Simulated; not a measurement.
# SbH2 (quartet): one geometry, many settings, part 2 of 2

Gaussian basis; the settings change from run to run.

## Step 7: BCCD(T) on UHF/def2-mTZVP

in.yaml

```yaml
crystal:
  periodic: [false, false, false]
  atoms:
    - {symbol: Sb, position_ang: [0.000000, 0.000000, 0.000000]}
    - {symbol: H, position_ang: [0.000000, 0.000000, -2.110900]}
    - {symbol: H, position_ang: [0.000000, 0.000000, 2.110900]}
basis:
  gaussian: {orbitals: def2-mTZVP}
magnetization: {spin_polarized: true, initial_magnetization: 3}
correlation: {method: bccd_t, electrons: all}
output: {forces: true}
```

The run is started by

```console
$ dft run in.yaml --threads 1 --pin off --events-out ev --progress --plain --max-ram 2393MiB
```

The program printed:

```text
Functional definition: HF
  name "HF"
  cite "Fock, Z. Phys. 61, 126 (1930) doi:10.1007/BF01340294"
  parent pbe
  exchange = exact_x
  correlation = 0
486 factors; integrals over basis functions are off by at most 2.0e-4 eV
mean field evaluation 1: about -6538.4307 eV, gradient 5.6e0 eV
mean field evaluation 2: about -6538.4322 eV, gradient 5.6e0 eV
mean field evaluation 4: about -6539.1082 eV, gradient 1.4e0 eV
mean field evaluation 8: about -6539.1589 eV, gradient 2.7e-3 eV
mean field evaluation 16: about -6539.1552 eV, gradient 2.3e-1 eV
mean field evaluation 32: about -6535.8329 eV, gradient 1.2e-1 eV
mean field -6539.15887929 eV, -240.3096564128 hartree, gradient 2.4e-6 eV, S^2 3.884462; 1 other end points of the search recorded, 0 dependent functions left out
determinant -6539.15887929 eV, -240.3096564128 hartree, with singles and doubles -6543.93796230 eV, -240.4852844739 hartree
determinant -6535.83303777 eV, -240.1874339912 hartree, with singles and doubles -6540.36354495 eV, -240.3539270591 hartree
reference -6539.15887929 eV, -240.3096564128 hartree; 14, 11 occupied and 28, 31 virtual orbitals, 486 factors
second order -4.07700624 eV of doubles, -0.00000000 eV of singles
cycle   1  -4.77430016 eV  change    4.8e-3 eV  update   1.1e-2
cycle   2  -4.76829820 eV  change    6.0e-3 eV  update   3.9e-3
cycle   3  -4.76635864 eV  change    1.9e-3 eV  update   2.2e-3
cycle   4  -4.76747903 eV  change   -1.1e-3 eV  update   9.3e-4
cycle   5  -4.76883373 eV  change   -1.4e-3 eV  update   3.6e-4
cycle   6  -4.76899990 eV  change   -1.7e-4 eV  update   1.2e-4
cycle   7  -4.76904801 eV  change   -4.8e-5 eV  update   3.7e-5
cycle   8  -4.76904552 eV  change    2.5e-6 eV  update   1.1e-5
cycle   9  -4.76904089 eV  change    4.6e-6 eV  update   3.5e-6
cycle  10  -4.76904057 eV  change    3.2e-7 eV  update   1.2e-6
cycle  11  -4.76904061 eV  change   -3.7e-8 eV  update   4.2e-7
perturbative correction -0.16601335 eV, -0.0061008780 hartree
the calculation of the forces begins
Total energy: -6544.09393324 eV, -240.4910163005 hartree
Atom 0 at     0.000000     0.000000     0.000000 Å, force     0.000000    -0.000000    -0.000000 eV/Å
Atom 1 at     0.000000     0.000000    -2.110900 Å, force    -0.000000    -0.000000     0.812113 eV/Å
Atom 2 at     0.000000     0.000000     2.110900 Å, force     0.000000     0.000000    -0.812113 eV/Å
Dipole moment:     0.000000     0.000000     0.000000 e Å
```

Wall time 16 s (1 thread of Arm Neoverse V1, shared host); peak memory 0.28 GiB.

From the report: ⟨S²⟩ of the determinant 3.884 (pure quartet: 3.75); correlation -4.9351 eV; largest double amplitude 0.17.

## Step 8: BCCD on ROHF/def2-TZVP

in.yaml

```yaml
crystal:
  periodic: [false, false, false]
  atoms:
    - {symbol: Sb, position_ang: [0.000000, 0.000000, 0.000000]}
    - {symbol: H, position_ang: [0.000000, 0.000000, -2.110900]}
    - {symbol: H, position_ang: [0.000000, 0.000000, 2.110900]}
basis:
  gaussian: {orbitals: def2-TZVP}
magnetization: {spin_polarized: false, initial_magnetization: 3}
correlation: {method: bccd, electrons: outside_noble_gas}
scf: {lower_state_search: light}
```

Same command.

The program printed:

```text
Functional definition: HF
  name "HF"
  cite "Fock, Z. Phys. 61, 126 (1930) doi:10.1007/BF01340294"
  parent pbe
  exchange = exact_x
  correlation = 0
563 factors; integrals over basis functions are off by at most 1.3e-3 eV
mean field evaluation 1: about -6538.3140 eV, gradient 5.5e0 eV
mean field evaluation 2: about -6538.3174 eV, gradient 5.5e0 eV
mean field evaluation 4: about -6538.7396 eV, gradient 7.6e-1 eV
mean field evaluation 8: about -6538.7456 eV, gradient 1.6e-3 eV
mean field evaluation 16: about -6538.7717 eV, gradient 2.3e-2 eV
mean field evaluation 32: about -6538.7456 eV, gradient 3.8e-5 eV
mean field evaluation 64: about -6535.9015 eV, gradient 2.6e-4 eV
mean field evaluation 96: about -6538.7407 eV, gradient 5.5e-2 eV
mean field -6538.77170143 eV, -240.2954278889 hartree, gradient 7.3e-6 eV, S^2 3.750000; 6 other end points of the search recorded, 0 dependent functions left out
determinant -6538.77170143 eV, -240.2954278889 hartree, with singles and doubles -6542.31026117 eV, -240.4254675608 hartree
determinant -6538.74562449 eV, -240.2944695790 hartree, with singles and doubles -6542.32827982 eV, -240.4261297342 hartree
determinant -6535.90146604 eV, -240.1899486839 hartree, with singles and doubles -6538.73907437 eV, -240.2942288667 hartree
determinant -6538.77170143 eV, -240.2954278889 hartree, with singles and doubles -6542.29691049 eV, -240.4249769325 hartree
determinant -6538.74562449 eV, -240.2944695790 hartree, with singles and doubles -6542.30272799 eV, -240.4251907217 hartree
9 core orbitals not correlated: weight in the atoms' cores, before any rotation towards them, 1.000 or more for the frozen orbitals, at most 0.000 for the correlated occupied ones
reference -6538.74562449 eV, -240.2944695790 hartree; 5, 2 occupied and 48, 51 virtual orbitals, 563 factors
second order -2.67663952 eV of doubles, -0.20662768 eV of singles
cycle   1  -3.56719471 eV  change   -1.0e-2 eV  update   7.2e-3
cycle   2  -3.56385859 eV  change    3.3e-3 eV  update   3.6e-3
cycle   3  -3.56152264 eV  change    2.3e-3 eV  update   2.0e-3
cycle   4  -3.56060382 eV  change    9.2e-4 eV  update   7.1e-4
cycle   5  -3.56027750 eV  change    3.3e-4 eV  update   2.2e-4
cycle   6  -3.56014975 eV  change    1.3e-4 eV  update   7.8e-5
cycle   7  -3.56014306 eV  change    6.7e-6 eV  update   2.7e-5
cycle   8  -3.56014277 eV  change    2.9e-7 eV  update   8.6e-6
Total energy: -6542.30576726 eV, -240.4253024126 hartree
```

Run time: 4.4 s. Hardware: 1 thread of Arm Neoverse V1, shared host.

From the report: correlation -3.5601 eV; largest double amplitude 0.16.

## Step 9: CCSDT(Q)/B on ROHF/def2-SVPD

in.yaml

```yaml
crystal:
  periodic: [false, false, false]
  atoms:
    - {symbol: Sb, position_ang: [0.000000, 0.000000, 0.000000]}
    - {symbol: H, position_ang: [0.000000, 0.000000, -2.110900]}
    - {symbol: H, position_ang: [0.000000, 0.000000, 2.110900]}
basis:
  gaussian: {orbitals: def2-SVPD, fitting: {mean_field: def2-universal-jkfit}}
magnetization: {spin_polarized: false, initial_magnetization: 3}
correlation: {method: ccsdt_q_b, electrons: outside_noble_gas, diis_vectors: 2}
output: {forces: true}
```

The command is unchanged.

The program printed:

```text
Functional definition: HF
  name "HF"
  cite "Fock, Z. Phys. 61, 126 (1930) doi:10.1007/BF01340294"
  parent pbe
  exchange = exact_x
  correlation = 0
254 factors; integrals over basis functions are off by at most 5.0e-1 eV
mean field evaluation 1: about -6538.2284 eV, gradient 5.1e0 eV
mean field evaluation 2: about -6538.5461 eV, gradient 2.2e0 eV
mean field evaluation 4: about -6538.5719 eV, gradient 1.5e-1 eV
mean field evaluation 8: about -6538.5800 eV, gradient 1.0e0 eV
mean field evaluation 16: about -6538.5722 eV, gradient 3.7e-2 eV
mean field evaluation 32: about -6538.5977 eV, gradient 1.3e-1 eV
mean field evaluation 64: about -6535.6943 eV, gradient 8.8e-3 eV
mean field -6538.59963592 eV, -240.2891045982 hartree, gradient 3.0e-6 eV, S^2 3.750000; 6 other end points of the search recorded, 0 dependent functions left out
determinant -6538.59963592 eV, -240.2891045982 hartree, with singles and doubles -6541.79568888 eV, -240.4065573779 hartree
determinant -6538.57227508 eV, -240.2880991058 hartree, with singles and doubles -6541.81247949 eV, -240.4071744217 hartree
determinant -6535.69432868 eV, -240.1823365264 hartree, with singles and doubles -6538.05633537 eV, -240.2691386711 hartree
determinant -6538.59963592 eV, -240.2891045982 hartree, with singles and doubles -6541.78471724 eV, -240.4061541775 hartree
determinant -6538.57227508 eV, -240.2880991058 hartree, with singles and doubles -6541.78908955 eV, -240.4063148571 hartree
9 core orbitals not correlated: weight in the atoms' cores, before any rotation towards them, 1.000 or more for the frozen orbitals, at most 0.000 for the correlated occupied ones
reference -6538.57227508 eV, -240.2880991058 hartree; 5, 2 occupied and 34, 37 virtual orbitals, 254 factors
second order -2.35071983 eV of doubles, -0.19659356 eV of singles
cycle   1  -2.98432153 eV  change   -4.3e-1 eV  update   7.5e-2
cycle   2  -3.26428182 eV  change   -2.8e-1 eV  update   3.7e-2
cycle   3  -3.33017609 eV  change   -6.6e-2 eV  update   1.8e-2
cycle   4  -3.34700813 eV  change   -1.7e-2 eV  update   8.3e-3
cycle   5  -3.35079605 eV  change   -3.8e-3 eV  update   4.6e-3
cycle   6  -3.34904387 eV  change    1.8e-3 eV  update   1.8e-3
cycle   7  -3.34697968 eV  change    2.1e-3 eV  update   9.6e-4
cycle   8  -3.34635971 eV  change    6.2e-4 eV  update   4.6e-4
cycle   9  -3.34588337 eV  change    4.8e-4 eV  update   2.4e-4
cycle  10  -3.34566089 eV  change    2.2e-4 eV  update   1.5e-4
cycle  11  -3.34552197 eV  change    1.4e-4 eV  update   8.3e-5
cycle  12  -3.34547397 eV  change    4.8e-5 eV  update   5.5e-5
cycle  13  -3.34543488 eV  change    3.9e-5 eV  update   3.1e-5
cycle  14  -3.34543548 eV  change   -5.9e-7 eV  update   1.6e-5
cycle  15  -3.34543483 eV  change    6.5e-7 eV  update   9.1e-6
cycle  16  -3.34543890 eV  change   -4.1e-6 eV  update   5.2e-6
cycle  17  -3.34544009 eV  change   -1.2e-6 eV  update   3.3e-6
cycle  18  -3.34544209 eV  change   -2.0e-6 eV  update   2.2e-6
cycle  19  -3.34544306 eV  change   -9.7e-7 eV  update   1.4e-6
cycle  20  -3.34544369 eV  change   -6.4e-7 eV  update   7.7e-7
cycle  21  -3.34544386 eV  change   -1.7e-7 eV  update   4.6e-7
perturbative correction -0.00358876 eV, -0.0001318843 hartree
the calculation of the forces begins
Total energy: -6541.92130770 eV, -240.4111737844 hartree
Atom 0 at     0.000000     0.000000     0.000000 Å, force    -0.000000    -0.000000     0.000000 eV/Å
Atom 1 at     0.000000     0.000000    -2.110900 Å, force    -0.000000    -0.000000     1.070008 eV/Å
Atom 2 at     0.000000     0.000000     2.110900 Å, force     0.000000     0.000000    -1.070009 eV/Å
Dipole moment:    -0.000000     0.000000    -0.000000 e Å
```

Run time: 70 s. Hardware: 1 thread of Arm Neoverse V1, shared host; peak memory 0.91 GiB.

From the report: correlation -3.3490 eV; T1 0.032; largest double amplitude 0.18.

## Step 10: All runs side by side

 † marks a result that the program doubts.

```
                             level         correlated  functions  energy (eV)   time
          MP2 on ROHF/def2-mTZVP †                all         42   -6543.2129  1.1 s
           CCSD on ROHF/def2-mTZVP  outside noble gas         42   -6541.6170  3.2 s
CCSD/def2-SVPD (on B3LYP orbitals)                all         48   -6542.8059   12 s
              MP2 on UHF/def2-SVPD            valence         48   -6541.6167    1 s
               MP2 on UHF/def2-SVP  outside noble gas         36   -6540.8554  0.3 s
         BCCD(T) on UHF/def2-mTZVP                all         42   -6544.0939   16 s
            BCCD on ROHF/def2-TZVP  outside noble gas         62   -6542.3058  4.4 s
      CCSDT(Q)/B on ROHF/def2-SVPD  outside noble gas         48   -6541.9213   70 s
```

## Step 11: What came out

The summary covers parts 1 to 2.

```
quantity                               value
    runs                                   8
quickest          MP2 on UHF/def2-SVP, 0.3 s
 slowest  CCSDT(Q)/B on ROHF/def2-SVPD, 70 s
```

What this shows: Total energies in different bases, with other cores or another treatment of relativity can't be set against each other. CCSDT(Q)/B on ROHF/def2-SVPD took 232 times as long as MP2 on UHF/def2-SVP; the jobs differ in more than the method.
